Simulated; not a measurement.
# C₂H₃ClSSi: one molecule under many settings, part 2 of 2

Gaussian basis; the settings change from run to run. The steps go on from the part before.

## Step 7: wB97X-V/STO-3G

This run has unrestricted orbitals, atoms shaken by 0.08 Å.

in.yaml

```yaml
crystal:
  periodic: [false, false, false]
  atoms:
    - {symbol: C, position_ang: [1.088220, 0.968625, 0.640035]}
    - {symbol: C, position_ang: [0.390792, 0.056938, 0.094966]}
    - {symbol: S, position_ang: [0.752092, -1.861840, -0.265403]}
    - {symbol: Si, position_ang: [-1.209338, -0.687638, -0.565788]}
    - {symbol: Cl, position_ang: [-1.707584, -0.266940, -2.422951]}
    - {symbol: H, position_ang: [0.599393, 1.894059, 0.889781]}
    - {symbol: H, position_ang: [2.157833, 0.672943, 0.947315]}
    - {symbol: H, position_ang: [-2.237512, -1.166358, 0.331538]}
basis:
  gaussian: {orbitals: STO-3G}
magnetization: {spin_polarized: true, initial_magnetization: 0}
hamiltonian: {xc: {name: wB97X-V}}
output: {forces: true}
```

Run with:

```bash
dft run in.yaml --threads 2 --pin off --events-out ev --progress --plain --max-ram 4352MiB
```

Output, shortened:

```text
Functional definition: wB97X-V
  name "wB97X-V"
  cite "Mardirossian & Head-Gordon, Phys. Chem. Chem. Phys. 16, 9904 (2014) doi:10.1039/C3CP54374A"
  cite "Becke, J. Chem. Phys. 107, 8554 (1997) doi:10.1063/1.475007"
  cite "Vydrov & Van Voorhis, J. Chem. Phys. 133, 244103 (2010) doi:10.1063/1.3521275"
[...]
      + integral(e_c_pw_opposite_spin*poly(b97_u_opposite, cos0, cos1)) + vv10(b, c)
468 factors; integrals over basis functions are off by at most 2.5e-5 eV
183 factors; integrals over basis functions are off by at most 1.7e-6 eV
[...]
mean field -32979.56921612 eV, -1211.9768143376 hartree, gradient 4.9e-5 eV, S^2 0.000000; 0 other end points of the search recorded, 0 dependent functions left out
[...]
reference -32979.56921503 eV, -1211.9768142973 hartree; 31, 31 occupied and 9, 9 virtual orbitals, 468 factors
Total energy: -32979.56921503 eV, -1211.9768142973 hartree
Atom 0 at     1.088220     0.968625     0.640035 Å, force     3.863699     1.157479     2.145318 eV/Å
Atom 1 at     0.390792     0.056938     0.094966 Å, force    -3.181010    -7.634674    -2.924385 eV/Å
Atom 2 at     0.752092    -1.861840    -0.265403 Å, force    -3.462708     5.108293    -0.121841 eV/Å
Atom 3 at    -1.209338    -0.687638    -0.565788 Å, force     5.480043    -2.402015     4.104132 eV/Å
Atom 4 at    -1.707584    -0.266940    -2.422951 Å, force    -1.136160     0.719523    -2.989457 eV/Å
Atom 5 at     0.599393     1.894059     0.889781 Å, force     0.448596     1.234715     0.318332 eV/Å
Atom 6 at     2.157833     0.672943     0.947315 Å, force    -1.709688     1.393808    -0.273389 eV/Å
Atom 7 at    -2.237512    -1.166358     0.331538 Å, force    -0.302771     0.422872    -0.258711 eV/Å
Dipole moment:    -0.231316     0.030624     0.382915 e Å
```

Wall time 6 s (2 threads of Arm Neoverse V1, shared host); peak memory 0.26 GiB.

Largest force 8.773 eV/Å, dipole 2.15 D, ⟨S²⟩ 0.000.

## Step 8: RPA/cc-pVTZ-DK

Set apart from the defaults: correlated electrons set to all.

in.yaml

```yaml
crystal:
  periodic: [false, false, false]
  atoms:
    - {symbol: C, position_ang: [1.092327, 0.985985, 0.751075]}
    - {symbol: C, position_ang: [0.396897, 0.009641, 0.193848]}
    - {symbol: S, position_ang: [0.812624, -1.675899, -0.306352]}
    - {symbol: Si, position_ang: [-1.054324, -0.754953, -0.537338]}
    - {symbol: Cl, position_ang: [-1.709475, -0.211426, -2.383215]}
    - {symbol: H, position_ang: [0.618410, 1.939355, 0.955347]}
    - {symbol: H, position_ang: [2.138448, 0.876611, 1.016783]}
    - {symbol: H, position_ang: [-2.202807, -1.226316, 0.254051]}
basis:
  gaussian: {orbitals: cc-pVTZ-DK}
hamiltonian: {xc: {name: HF}}
correlation: {method: rpa, electrons: all}
```

Launched as before.

Output:

```text
Functional definition: HF
  name "HF"
  cite "Fock, Z. Phys. 61, 126 (1930) doi:10.1007/BF01340294"
  parent pbe
  exchange = exact_x
  correlation = 0
1186 factors; integrals over basis functions are off by at most 9.1e-4 eV
mean field evaluation 1: about -33376.0075 eV, gradient 2.9e1 eV
mean field evaluation 2: about -33376.4253 eV, gradient 2.9e1 eV
mean field evaluation 4: about -33379.0691 eV, gradient 3.5e0 eV
mean field evaluation 8: about -33379.1441 eV, gradient 3.4e-1 eV
mean field evaluation 16: about -33379.1456 eV, gradient 2.5e-6 eV
mean field -33379.14563528 eV, -1226.6609768989 hartree, gradient 2.5e-6 eV, S^2 0.000000; 0 other end points of the search recorded, 0 dependent functions left out; unrestricted orbitals would lower it
reference -33379.14563528 eV, -1226.6609768989 hartree; 31, 31 occupied and 173, 173 virtual orbitals, 1186 factors
Total energy: -33409.84633589 eV, -1227.7892068369 hartree
Relativity: scalar
```

It took 7 s on 2 threads of Arm Neoverse V1, shared host; peak memory 0.45 GiB.

## Step 9: r2SCAN50/6-31G

Set apart from the defaults: multiplicity 3, atoms shaken by 0.15 Å, a grid of angular degree 11, D3(BJ) with three-body dispersion, high accuracy.

in.yaml

```yaml
crystal:
  periodic: [false, false, false]
  atoms:
    - {symbol: C, position_ang: [1.112577, 1.174379, 0.989878]}
    - {symbol: C, position_ang: [0.495470, -0.062712, 0.193418]}
    - {symbol: S, position_ang: [1.009318, -1.653615, -0.233416]}
    - {symbol: Si, position_ang: [-1.142632, -0.528553, -0.350088]}
    - {symbol: Cl, position_ang: [-1.688172, -0.173243, -2.153870]}
    - {symbol: H, position_ang: [0.756864, 1.919000, 0.983032]}
    - {symbol: H, position_ang: [1.931386, 0.889603, 1.154478]}
    - {symbol: H, position_ang: [-2.155604, -1.273864, 0.264759]}
basis:
  gaussian: {orbitals: 6-31G, final_grid: {core_spheres: 5, valence_spheres: 4, degree: 11}}
magnetization: {spin_polarized: true, initial_magnetization: 2}
hamiltonian: {xc: {name: r2SCAN50}, dispersion: d3bjatm}
accuracy: high
output: {forces: true}
```

Launched as before.

Output, shortened:

```text
Functional definition: r2SCAN50
  name "r2SCAN50"
  cite "Bursch, Neugebauer, Ehlert & Grimme, J. Chem. Phys. 156, 134105 (2022) doi:10.1063/5.0086040"
  cite "Furness, Kaplan, Ning, Perdew & Sun, J. Phys. Chem. Lett. 11, 8208 (2020) doi:10.1021/acs.jpclett.0c02405"
  cite "Furness, Kaplan, Ning, Perdew & Sun, J. Phys. Chem. Lett. 11, 9248 (2020) doi:10.1021/acs.jpclett.0c03077"
  parent r2scan
[...]
1531 factors; integrals over basis functions are off by at most 3.8e-9 eV
[...]
mean field -33342.43447861 eV, -1225.3118667753 hartree, gradient 6.3e-8 eV, S^2 2.014754; 0 other end points of the search recorded, 0 dependent functions left out
[...]
reference -33342.43447985 eV, -1225.3118668207 hartree; 32, 30 occupied and 31, 33 virtual orbitals, 1531 factors
Total energy: -33342.52969871 eV, -1225.3153660494 hartree
Atom 0 at     1.112577     1.174379     0.989878 Å, force    -3.172170   -18.359508    -4.164486 eV/Å
Atom 1 at     0.495470    -0.062712     0.193418 Å, force    -1.053141     4.378813     1.696292 eV/Å
Atom 2 at     1.009318    -1.653615    -0.233416 Å, force     0.384900    -1.179486    -0.157536 eV/Å
Atom 3 at    -1.142632    -0.528553    -0.350088 Å, force     3.134961    -0.942765     4.003866 eV/Å
Atom 4 at    -1.688172    -0.173243    -2.153870 Å, force    -1.843049     1.244472    -5.506360 eV/Å
Atom 5 at     0.756864     1.919000     0.983032 Å, force    -8.827753    18.597087    -0.236629 eV/Å
Atom 6 at     1.931386     0.889603     1.154478 Å, force    12.543877    -2.836064     3.364876 eV/Å
Atom 7 at    -2.155604    -1.273864     0.264759 Å, force    -1.167625    -0.902549     0.999978 eV/Å
Dipole moment:    -0.400971     0.285809     0.350429 e Å
```

Run time: 5.5 s. Hardware: 2 threads of Arm Neoverse V1, shared host; peak memory 0.25 GiB.

Largest force 20.587 eV/Å, dipole 2.90 D, ⟨S²⟩ 2.015.

## Step 10: PBE/def2-TZVPP

Options: a point charge of 1.00 e beside it, relativity set to none.

in.yaml

```yaml
crystal:
  periodic: [false, false, false]
  atoms:
    - {symbol: C, position_ang: [1.092327, 0.985985, 0.751075]}
    - {symbol: C, position_ang: [0.396897, 0.009641, 0.193848]}
    - {symbol: S, position_ang: [0.812624, -1.675899, -0.306352]}
    - {symbol: Si, position_ang: [-1.054324, -0.754953, -0.537338]}
    - {symbol: Cl, position_ang: [-1.709475, -0.211426, -2.383215]}
    - {symbol: H, position_ang: [0.618410, 1.939355, 0.955347]}
    - {symbol: H, position_ang: [2.138448, 0.876611, 1.016783]}
    - {symbol: H, position_ang: [-2.202807, -1.226316, 0.254051]}
basis:
  gaussian: {orbitals: def2-TZVPP, point_charges: [{charge: 1.00, position_ang: [5.947, -0.879, 0.104]}]}
hamiltonian: {xc: {name: PBE}, pseudopotentials: {relativity: none}}
output: {forces: true}
```

Launched as before.

Output, shortened:

```text
Functional definition: PBE
  name "PBE"
  cite "Perdew, Burke & Ernzerhof, Phys. Rev. Lett. 77, 3865 (1996) doi:10.1103/PhysRevLett.77.3865"
  parent pbe
[...]
1403 factors; their error is unknown
[...]
mean field -33344.53572519 eV, -1225.3890861627 hartree, gradient 3.4e-5 eV, S^2 0.000000; 0 other end points of the search recorded, 0 dependent functions left out
[...]
reference -33344.53576661 eV, -1225.3890876847 hartree; 31, 31 occupied and 199, 199 virtual orbitals, 1403 factors
Total energy: -33344.53576661 eV, -1225.3890876847 hartree
Atom 0 at     1.092327     0.985985     0.751075 Å, force     0.114731     0.329551     0.115038 eV/Å
Atom 1 at     0.396897     0.009641     0.193848 Å, force    -0.122235    -0.212125    -0.101144 eV/Å
Atom 2 at     0.812624    -1.675899    -0.306352 Å, force     0.568785    -0.453554     0.020218 eV/Å
Atom 3 at    -1.054324    -0.754953    -0.537338 Å, force    -0.657626     0.180177    -0.193519 eV/Å
Atom 4 at    -1.709475    -0.211426    -2.383215 Å, force    -0.008383     0.032989    -0.143228 eV/Å
Atom 5 at     0.618410     1.939355     0.955347 Å, force    -0.041243     0.211041     0.075097 eV/Å
Atom 6 at     2.138448     0.876611     1.016783 Å, force     0.262257     0.015049     0.117554 eV/Å
Atom 7 at    -2.202807    -1.226316     0.254051 Å, force    -0.065484    -0.088540     0.127096 eV/Å
Dipole moment:    -0.459100     0.117355     0.068685 e Å
```

Run time: 4.2 s. Hardware: 2 threads of Arm Neoverse V1, shared host; peak memory 0.31 GiB.

Largest force 0.728 eV/Å, dipole 2.30 D.

## Step 11: The runs in one table

```
               level  charge  multiplicity               geometry  functions  energy (eV)   time
       r2SCAN0/6-31G      -1             2                 shaken         63   -33343.219  8.5 s
      PBEsol/pcseg-2       0             1                relaxed        204   -33285.814    3 s
r2SCAN50/def2-mTZVPP       0             1  relaxed, point charge        134   -33355.883    6 s
   B3LYP5/def2-TZVPP       0             1                relaxed        230   -33355.887    8 s
       HF/cc-pVTZ-DK       0             1                relaxed        204   -33379.145  5.5 s
      wB97X-V/STO-3G       0             1                 shaken         40   -32979.569    6 s
      RPA/cc-pVTZ-DK       0             1                relaxed        204   -33409.846    7 s
      r2SCAN50/6-31G       0             3                 shaken         63   -33342.530  5.5 s
      PBE/def2-TZVPP       0             1  relaxed, point charge        230   -33344.536  4.2 s
```

## Step 12: Summary of results

What follows sums up all 2 parts.

| quantity | value |
| --- | --- |
| runs | 9 |
| quickest | PBEsol/pcseg-2, 3 s |
| slowest | r2SCAN0/6-31G, 8.5 s |
| spread of total energies, same state and geometry | 124.0 eV |
| dipole, same state and geometry | 1.15 to 1.56 D |

In words: Run time spans a factor of 3, from PBEsol/pcseg-2 to r2SCAN0/6-31G. The jobs differ in tasks and options as well as level. The totals spread over 124 eV; they can't be compared across methods or bases. Some of these runs are scalar-relativistic and others not, which shifts the totals of all-electron atoms past neon by eV; core potentials, where a basis has them, take the core out of the total altogether. At the PBE0-D4/def2-TZVP geometry and in the same state, runs without warnings or point charges leave forces up to 1.09 eV/Å (HF/cc-pVTZ-DK), against 8.8 eV/Å where the atoms were moved.
